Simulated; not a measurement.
# HgSe: stress in a strained cell

HgSe is deformed so: zz strain of -1 %. What stress and forces result, by LAPW, PAW and all-electron datasets made for the crystal?

Computed with an electronic-structure code (DFT PBEsol, scalar-relativistic, unless a step's input says otherwise).

## Step 1: The starting structure

It takes space group F-43m (No. 216, cubic). Conventional cell: a = 6.072 Å, b = 6.072 Å, c = 6.072 Å, α = 90.00°, β = 90.00°, γ = 90.00°. Around Hg (site symmetry -43m) lie 4 Se at 2.63 Å. Se (site symmetry -43m) is surrounded by 4 Hg at 2.63 Å.

Coordinates:

```xyz
2
Lattice="0.0000 3.0360 3.0360 3.0360 0.0000 3.0360 3.0360 3.0360 0.0000" Properties=species:S:1:pos:R:3 pbc="T T T"
Hg    0.0000    0.0000    0.0000
Se    4.5540    4.5540    4.5540
```

Atoms are numbered in the order of the input: Hg1, Se2.

## Step 2: The deformed structure

Space group F-43m before, I-4m2 after.

## Step 3: All-electron LAPW

File input.yaml:

```yaml
crystal:
  lattice:
    - [0.0, 3.036, 3.00564]
    - [3.036, 0.0, 3.00564]
    - [3.036, 3.036, 0.0]
  atoms:
    - { symbol: Hg, position: [0.0, 0.0, 0.0] }
    - { symbol: Se, position: [0.75, 0.75, 0.75] }
kpoints:
  mp_grid: { grid: [9, 9, 9] }
  band_path:
    path:
      - [0.0, 0.0, 0.0]
      - [0.0, 0.5, 0.5]
      - [0.25, 0.75, 0.5]
      - [0.0, 0.5, 0.0]
      - [0.0, 0.0, 0.0]
      - [0.5, 0.5, 0.0]
      - [0.3775380063, 0.6224619937, 0.0]
      - [-0.3775380063, 0.3775380063, 0.0]
      - [0.0, 0.0, 0.0]
    npoints: 5
scf:
  occupations: { method: fermi_dirac, width: 0.02 }
hamiltonian:
  xc: pbesol
  pseudopotentials: { kind: all_electron, lapw: { basis_error: 0.00025 } }
output:
  forces: true
  stress: true
  eigenvalues: true
```

Launch:

```console
dft run input.yaml --threads 1 --pin off --max-ram 3072MiB --backend cpu --events-out ev --progress --plain --runs-dir out
```

Standard output:

```text
LAPW: plane waves up to 9.255 Å⁻¹, error target 2.5e-4 eV per atom; small_component_spin mean_spin; Se in spheres of 1.259 Å, 24 of its electrons in bands, Dirac shells []; Hg in spheres of 1.361 Å, 44 of its electrons in bands, Dirac shells []
Engine: dft
Pseudopotentials: kind: all_electron
Pseudopotential: Hg, LAPW, valence charge 44, Koelling and Harmon's equation, gaussian nucleus
Pseudopotential: Se, LAPW, valence charge 24, Koelling and Harmon's equation, gaussian nucleus
Functional definition: PBEsol
  exchange = pbesol_x
  correlation = pbesol_c
Crystal: 2 atoms, lattice volume = 55.408 Å³
Basis set: ecut = 326.3211585015316 eV, 725 PW (Γ), exchange–correlation at level 2
Bands: 41, of which v1, the nominal top of the filled ones, is band 34 counted from 1 (33 counted from 0)
Symmetry: 8 space group operations
Space group: I-4m2 (ITA 119), of the structure as read, at distance tolerance 3.8e-5 Å
k-points: 75 of 729 (time reversal used)
Non-local potential: Hg, projectors of the file, none
Non-local potential: Se, projectors of the file, none
Initial density: superposition of atomic densities (chi_scale 0.1, normalization cell, long waves kept (reshape's long-wave potential 0.00 eV rms))
Initial wavefunctions: plane waves of lowest kinetic energy (no species holds an atomic orbital)
Functional: x = pbesol(κ = 0.804, μ = 0.12345679012345678), c = pbesol(β = 0.046)
iter 1 solved again at ethr=1.01e-3 eV; its pass at ethr=1.00e-1 eV (dr2=6.85e-1 eV) is discarded
SCF iter   1: F=—  HF=-599765.945473 eV  |F-HF|=—  |Δ(HF+E_count)|=         —  Δρ=2.55e-2  dr2=6.86e-1  ethr=1.01e-3  ⟨swp⟩=2.0  Hψ=18990  notcnv=0
preconditioner: auto → none  [metal: Δε(μ)=0.027 eV  Ē_g=13.322 eV  σ=0.020 eV  W_gap=0.30  n_scr=14 (ndim 8)  ℏωp=21.2 eV  f_vac=0.328  D(μ)=0.08/eV (n_scr^D=0)  sad-step TF]
SCF iter   2: F=—  HF=-599765.692362 eV  |F-HF|=—  |Δ(HF+E_count)|=   2.53e-1  Δρ=1.37e-2  dr2=2.04e-1  ethr=1.01e-3  ⟨swp⟩=2.0  Hψ=9451  notcnv=0
iter 3 solved again at ethr=7.00e-6 eV; its pass at ethr=3.00e-4 eV (dr2=4.76e-3 eV) is discarded
SCF iter   3: F=—  HF=-599765.636118 eV  |F-HF|=—  |Δ(HF+E_count)|=   5.62e-2  Δρ=3.51e-3  dr2=4.75e-3  ethr=7.00e-6  ⟨swp⟩=2.0  Hψ=15849  notcnv=0
SCF iter   4: F=—  HF=-599765.636407 eV  |F-HF|=—  |Δ(HF+E_count)|=         —  Δρ=1.21e-3  dr2=6.30e-4  ethr=6.99e-6  ⟨swp⟩=2.0  Hψ=9353  notcnv=0
the basis was enlarged: its passes take 318.5 KiB over the memory plan, 1 of 1 planned eigensolver slots
SCF iter   5: F=—  HF=-599765.635050 eV  |F-HF|=—  |Δ(HF+E_count)|=   1.36e-3  Δρ=3.45e-4  dr2=4.84e-5  ethr=9.27e-7  ⟨swp⟩=2.0  Hψ=8930  notcnv=0
SCF iter   6: F=—  HF=-599765.635045 eV  |F-HF|=—  |Δ(HF+E_count)|=   5.15e-6  Δρ=1.01e-4  dr2=5.88e-6  ethr=7.12e-8  ⟨swp⟩=2.0  Hψ=8926  notcnv=0
SCF iter   7: F=—  HF=-599765.635043 eV  |F-HF|=—  |Δ(HF+E_count)|=   1.78e-6  Δρ=1.30e-5  dr2=5.03e-8  ethr=8.65e-9  ⟨swp⟩=2.0  Hψ=8926  notcnv=0
SCF iter   8: F=-599765.635043 eV  HF=-599765.635043 eV  |F-HF|=7.68e-9  |Δ(HF+E_count)|=   2.03e-8  Δρ=3.78e-6  dr2=4.77e-9  ethr=7.40e-11  ⟨swp⟩=3.0  Hψ=9108  notcnv=0
SCF 1 converged in 8 iterations: F = -599765.635043 eV  dr2 = 4.77e-9
NSCF: frozen V_eff on 41 k-points
SCF converged after 8 iterations
Free energy (F): -599765.635043 eV
Harris-Foulkes:  -599765.635043 eV  (|F-HF|=7.68e-9)
Internal energy: -599765.634945 eV  (E = F + TS)
E sigma→0 (E₀):  -599765.634994 eV
Entropy (-TS):   -0.000098 eV (-0.049 meV/atom)
Fermi energy:    10.587469 eV
--- Per-component energies (eV) ---
  E_band       = -6513.407470
  E_kinetic    = 678147.538344
  E_xc         = -12339.314279
  E_electrostatic = -1265573.859009  (all electrons and nuclei)
  E_smearing   = -0.000098  (= −TS)
  E_closure    = 0.000000  (closes the sum)
  E_atoms      = -599760.826423  (free atoms, spherical and without spin; not in F)
  Σ components = -599765.635043   (vs F -599765.635043, Δ=0.00e0)
  Basis errors (estimates in eV, not in F): energy 1.1e-4 per atom: plane waves 9.8e-5 (5.8e-5 summed), levels above the bands 2.7e-244, relativity 9.8e-9, radial functions 1.1e-5, core shells 4.4e-8; eigenvalues (radial functions only) 2.4e-7; not estimated: angular momenta, meshes, grids; target (lapw.basis_error) 2.5e-4; muffin-tin radii Se 1.259 Å, Hg 1.361 Å
--- Forces (eV/Å), atoms counted from 1 ---
  atom   1  Hg    -0.00000000    -0.00000000     0.00000000
  atom   2  Se     0.00000000     0.00000000     0.00000000
  max |Σ_I F_I| component: 5.55e-17 eV/Å
--- Stress (GPa, compression-positive) ---
        2.259033      -0.000000      -0.000000
       -0.000000       2.259033      -0.000000
       -0.000000      -0.000000       2.373680
  P = ⅓ Tr σ = 2.2972 GPa (22.972 kbar)
--- Band table (eV; the first three rows and the last of 75) ---
  k-point 0: bands = ["-334.0421", "-334.0406", "-334.0393", "-334.0393", "-334.0381", "-196.9332", "-136.5980", "-136.5980", "-136.5966", "-104.0157", "-81.9631", "-81.9624", "-81.9624", "-81.9611", "-81.9607", "-81.9607", "-81.9595", "-52.4288", "-52.4288", "-52.4288", "-37.0310", "-37.0298", "-37.0298", "-37.0273", "-37.0258", "-3.0304", "3.3054", "3.3054", "3.3105", "4.0796", "4.0901", "9.5597", "10.5605", "10.5605", "10.5936", "15.9806", "15.9806", "15.9823", "18.9181", "21.8516", "21.9868"]
  k-point 1: bands = ["-334.0421", "-334.0406", "-334.0393", "-334.0393", "-334.0381", "-196.9332", "-136.5980", "-136.5980", "-136.5966", "-104.0157", "-81.9631", "-81.9624", "-81.9624", "-81.9611", "-81.9607", "-81.9607", "-81.9595", "-52.4289", "-52.4288", "-52.4288", "-37.0310", "-37.0298", "-37.0298", "-37.0273", "-37.0258", "-2.9748", "3.3255", "3.3307", "3.3354", "4.0778", "4.0873", "8.8120", "10.4264", "10.4503", "11.0765", "15.6559", "16.1584", "16.1659", "19.7855", "21.0020", "21.0954"]
  k-point 2: bands = ["-334.0421", "-334.0406", "-334.0393", "-334.0393", "-334.0381", "-196.9332", "-136.5980", "-136.5980", "-136.5966", "-104.0157", "-81.9631", "-81.9624", "-81.9624", "-81.9611", "-81.9607", "-81.9607", "-81.9595", "-52.4290", "-52.4288", "-52.4288", "-37.0310", "-37.0298", "-37.0298", "-37.0273", "-37.0258", "-2.8303", "3.3904", "3.3948", "3.4248", "4.0812", "4.0877", "7.5763", "10.1097", "10.1388", "11.5306", "15.6851", "16.5099", "16.5387", "20.0553", "20.6045", "20.6633"]
  k-point 74: bands = ["-334.0421", "-334.0406", "-334.0393", "-334.0393", "-334.0381", "-196.9332", "-136.5980", "-136.5980", "-136.5966", "-104.0157", "-81.9631", "-81.9624", "-81.9624", "-81.9611", "-81.9607", "-81.9607", "-81.9595", "-52.4293", "-52.4290", "-52.4290", "-37.0313", "-37.0298", "-37.0298", "-37.0272", "-37.0258", "-2.3561", "3.4792", "3.8155", "3.8347", "4.1877", "4.5383", "5.3603", "7.9505", "8.2487", "13.3293", "13.7858", "18.7499", "19.8382", "19.9982", "22.4923", "23.5286"]
```

Wall time 51 s (1 thread of Intel Xeon 6975P-C (Granite Rapids), shared host); peak memory 0.6 GiB.


## Step 4: PAW on the default files

File input.yaml:

```yaml
crystal:
  lattice:
    - [0.0, 3.036, 3.00564]
    - [3.036, 0.0, 3.00564]
    - [3.036, 3.036, 0.0]
  atoms:
    - { symbol: Hg, position: [0.0, 0.0, 0.0] }
    - { symbol: Se, position: [0.75, 0.75, 0.75] }
kpoints:
  mp_grid: { grid: [9, 9, 9] }
scf:
  occupations: { method: fermi_dirac, width: 0.02 }
hamiltonian:
  xc: pbesol
  pseudopotentials: { kind: paw }
output:
  forces: true
  stress: true
  eigenvalues: true
  efg: { contact_densities: true }
  write_density: true
  write_potential: true
  elf: true
  volumetric_format: npy
```

Launch:

```console
dft run input.yaml --threads 1 --pin off --max-ram 3072MiB --backend cpu --events-out ev --progress --plain --runs-dir out
```

Standard output:

```text
Hg: output.efg is read without spin–orbit coupling, which moves field gradients at and beside such atoms by some per cent and up to a factor of two; PAW files take it under magnetization.noncollinear and magnetization.spin_orbit
[... 1 set-up line as earlier in the session ...]
Pseudopotentials: kind: paw
Pseudopotential: Hg, paw, valence charge 20, recommended cutoff 420 eV (normal)
Pseudopotential: Se, paw, valence charge 16, recommended cutoff 420 eV (normal)
[... 3 set-up lines as earlier in the session ...]
Crystal: 2 atoms, lattice volume = 55.408 Å³
Basis set: ecut = 420 eV, 1067 PW (Γ), exchange–correlation on 60×60×60 points (8 copies of the dense FFT grid, shifted against one another)
Bands: 22, of which v1, the nominal top of the filled ones, is band 18 counted from 1 (17 counted from 0)
[... 2 set-up lines as earlier in the session ...]
k-points: 75 of 729 (time reversal used)
Non-local potential: Hg, projectors of the file, l = 0: 3, l = 1: 2, l = 2: 2, l = 3: 1
Non-local potential: Se, projectors of the file, l = 0: 2, l = 1: 2, l = 2: 3, l = 3: 1
PAW form: soft (Blöchl's): semilocal exchange-correlation on the pseudo side does not see the compensation charge
PAW frozen core: Hg, regenerated for the run's functional, and the local potential with it (the file was generated under x = pbe(κ = 0.804, μ = 0.2195149727645171), c = pbe(β = 0.06672455060314922))
PAW frozen core: Se, regenerated for the run's functional, and the local potential with it (the file was generated under x = pbe(κ = 0.804, μ = 0.2195149727645171), c = pbe(β = 0.06672455060314922))
PAW one-centre angular grid: Hg, 590 points (default); XC on 64 Gauss nodes
PAW one-centre angular grid: Se, 590 points (default); XC on 64 Gauss nodes
Initial density: superposition of atomic densities (neutral atoms: chi_scale 0, normalization atom), corrected by the library's trained network
Initial wavefunctions: pseudopotential atomic-orbital guess
[... 1 set-up line as earlier in the session ...]
SCF iter   1: F=—  HF=-19092.615910 eV  |F-HF|=—  |Δ(HF+E_count)|=         —  Δρ=3.41e-3  dr2=1.00e-2  ethr=1.77e-3  ⟨swp⟩=6.0  Hψ=7244  notcnv=0
preconditioner: auto → none  [metal: Δε(μ)=0.034 eV  Ē_g=11.293 eV  σ=0.020 eV  W_gap=0.38  n_scr=14 (ndim 8)  ℏωp=21.2 eV  f_vac=0.191  D(μ)=0.08/eV (n_scr^D=0)  sad-step TF]
SCF iter   2: F=—  HF=-19092.614392 eV  |F-HF|=—  |Δ(HF+E_count)|=   1.52e-3  Δρ=1.92e-3  dr2=3.58e-3  ethr=2.78e-5  ⟨swp⟩=3.0  Hψ=3600  notcnv=0
SCF iter   3: F=—  HF=-19092.613911 eV  |F-HF|=—  |Δ(HF+E_count)|=   4.80e-4  Δρ=4.40e-4  dr2=7.76e-5  ethr=9.94e-6  ⟨swp⟩=2.0  Hψ=2625  notcnv=0
SCF iter   4: F=—  HF=-19092.613969 eV  |F-HF|=—  |Δ(HF+E_count)|=   5.77e-5  Δρ=1.18e-4  dr2=8.98e-6  ethr=2.15e-7  ⟨swp⟩=2.0  Hψ=2653  notcnv=0
SCF iter   5: F=—  HF=-19092.613981 eV  |F-HF|=—  |Δ(HF+E_count)|=   1.16e-5  Δρ=2.93e-5  dr2=5.96e-7  ethr=2.50e-8  ⟨swp⟩=2.0  Hψ=2327  notcnv=0
SCF iter   6: F=—  HF=-19092.613981 eV  |F-HF|=—  |Δ(HF+E_count)|=   1.30e-8  Δρ=1.54e-5  dr2=1.72e-7  ethr=2.78e-10  ⟨swp⟩=9.1  Hψ=12741  notcnv=0
SCF iter   7: F=-19092.613981 eV  HF=-19092.613981 eV  |F-HF|=1.11e-8  |Δ(HF+E_count)|=   1.96e-8  Δρ=5.15e-6  dr2=1.94e-8  ethr=2.78e-10  ⟨swp⟩=7.4  Hψ=9266  notcnv=0
SCF 1 converged in 7 iterations: F = -19092.613981 eV  dr2 = 1.94e-8
SCF converged after 7 iterations
Free energy (F): -19092.613981 eV
Harris-Foulkes:  -19092.613981 eV  (|F-HF|=1.11e-8)
Internal energy: -19092.613882 eV  (E = F + TS)
E sigma→0 (E₀):  -19092.613931 eV
Entropy (-TS):   -0.000098 eV (-0.049 meV/atom)
Fermi energy:    8.993176 eV
--- Per-component energies (eV) ---
  E_band       = -869.597478
  E_kinetic    = 722.269911
  E_local      = -5750.797268  (includes V_loc(G=0)·N_el)
  E_nonlocal   = -515.716067
  E_hartree    = 2629.614361
  E_xc         = -321.940107
  E_vxc        = -359.368806  (∫ρ·V_xc dr)
  E_paw        = -11668.421546  (= ΣΔE_a)
  E_vpaw       = -225.208170  (= ΣTr[D̂ρ^β])
  E_aug_tail   = 0.000308  (compensation charges beyond the density's cutoff)
  E_ewald      = -4188.960576
  E_core_change = 1.337102  (= ΣΔE_core)
  E_smearing   = -0.000098  (= −TS)
  E_closure    = -0.000000  (closes the sum)
  Σ components = -19092.613981   (vs F -19092.613981, Δ=0.00e0)
--- Forces (eV/Å), atoms counted from 1 ---
  atom   1  Hg     0.00000000     0.00000000     0.00000000
  atom   2  Se    -0.00000000    -0.00000000    -0.00000000
  max |Σ_I F_I| component: 4.16e-17 eV/Å
--- Stress (GPa, compression-positive) ---
        2.244519       0.000000      -0.000000
        0.000000       2.244519      -0.000000
       -0.000000      -0.000000       2.359487
  P = ⅓ Tr σ = 2.2828 GPa (22.828 kbar)
--- PAW observables at the nuclei: V_zz in 10²¹ V/m², potentials from the cell's mean, atoms counted from 1 ---
  atom   1  Hg V_zz =    +0.615810   η = 0.0000   by run symmetry: allowed
            electrostatic potential = -16788.848283 V   contact ρ = 14111499.586479 e/Å³
  atom   2  Se V_zz =    -0.301081   η = 0.0000   by run symmetry: allowed
            electrostatic potential = -4711.236002 V   contact ρ = 262401.221179 e/Å³
--- Band table (eV; the first three rows and the last of 75) ---
  k-point 0: bands = ["-105.6085", "-54.0212", "-54.0211", "-54.0211", "-38.6377", "-38.6364", "-38.6364", "-38.6339", "-38.6323", "-4.6249", "1.7113", "1.7113", "1.7164", "2.4858", "2.4962", "7.9647", "8.9662", "8.9662", "8.9993", "14.3861", "14.3861", "14.3878"]
  k-point 1: bands = ["-105.6085", "-54.0212", "-54.0211", "-54.0211", "-38.6377", "-38.6364", "-38.6364", "-38.6339", "-38.6323", "-4.5692", "1.7314", "1.7366", "1.7413", "2.4840", "2.4934", "7.2174", "8.8321", "8.8560", "9.4819", "14.0615", "14.5639", "14.5714"]
  k-point 2: bands = ["-105.6085", "-54.0213", "-54.0212", "-54.0211", "-38.6377", "-38.6364", "-38.6364", "-38.6339", "-38.6323", "-4.4246", "1.7963", "1.8007", "1.8307", "2.4874", "2.4938", "5.9818", "8.5153", "8.5445", "9.9359", "14.0907", "14.9153", "14.9441"]
  k-point 74: bands = ["-105.6085", "-54.0217", "-54.0213", "-54.0213", "-38.6380", "-38.6364", "-38.6364", "-38.6338", "-38.6323", "-3.9503", "1.8848", "2.2216", "2.2409", "2.5938", "2.9446", "3.7659", "6.3559", "6.6541", "11.7350", "12.1914", "17.1552", "18.2433"]
```

Run time: 7.2 s. Hardware: 1 thread of Intel Xeon 6975P-C (Granite Rapids), shared host; peak memory 0.53 GiB.

Result: pressure 2.28 GPa; Vzz Hg1 0.62 (η = 0.00), Se2 -0.30 (η = 0.00) (10²¹ V/m²).

The fields are shown in the conventional cell of this run's space group, carried over from its grid by interpolation.

Density in a lattice plane of the grid's cell (edges 4.29 and 6.01 Å, at 0.000 of the third edge), which holds Hg and Se.

Values in e/Å³, 12 rows by 8 columns:
```
 8.20  3.41  0.37  0.07  0.04  0.07  0.37  3.41
 0.76  0.41  0.12  0.03  0.02  0.03  0.12  0.41
 0.12  0.09  0.04  0.02  0.01  0.02  0.04  0.09
 0.03  0.03  0.02  0.02  0.01  0.02  0.02  0.03
 0.01  0.02  0.02  0.03  0.04  0.03  0.02  0.02
 0.01  0.02  0.04  0.09  0.12  0.09  0.04  0.02
 0.01  0.03  0.12  0.35  0.54  0.35  0.12  0.03
 0.03  0.07  0.29  1.43  5.91  1.43  0.29  0.07
 0.12  0.15  0.46  5.19 38.12  5.19  0.46  0.15
 0.76  0.46  0.47  1.52  5.91  1.52  0.47  0.46
 8.20  3.42  0.50  0.43  0.54  0.43  0.50  3.42
17.38  7.34  0.64  0.15  0.12  0.15  0.64  7.34
```
Columns run along the first of these edges and rows up along the second, over one cell in 8 and 12 even steps from the bottom left corner. Atoms in the plane (fractional): Hg at (0.00, 0.00), Se at (0.50, 0.25).

ELF in the same plane.

Values, 12 rows by 8 columns:
```
0.54 0.47 0.33 0.15 0.07 0.15 0.33 0.47
0.34 0.31 0.25 0.07 0.01 0.07 0.25 0.31
0.18 0.16 0.08 0.02 0.01 0.02 0.08 0.16
0.05 0.04 0.02 0.01 0.01 0.01 0.02 0.04
0.01 0.01 0.02 0.05 0.07 0.05 0.02 0.01
0.01 0.02 0.10 0.29 0.40 0.29 0.10 0.02
0.01 0.08 0.44 0.68 0.74 0.68 0.44 0.08
0.05 0.21 0.66 0.75 0.58 0.75 0.66 0.21
0.18 0.25 0.71 0.63 0.11 0.63 0.71 0.25
0.34 0.24 0.54 0.78 0.58 0.78 0.54 0.24
0.54 0.45 0.26 0.65 0.74 0.65 0.26 0.45
0.78 0.53 0.30 0.26 0.40 0.26 0.30 0.53
```
Columns run along the first of these edges and rows up along the second, over one cell in 8 and 12 even steps from the bottom left corner. Atoms in the plane (fractional): Hg at (0.00, 0.00), Se at (0.50, 0.25).

Both are smooth fields of the valence electrons: close to the nuclei they are not physical.

Maxima of ELF outside the ion cores: 0.80 in the shell around Se, 0.8 Å from Se.

(Part 1 of 2 ends here.)
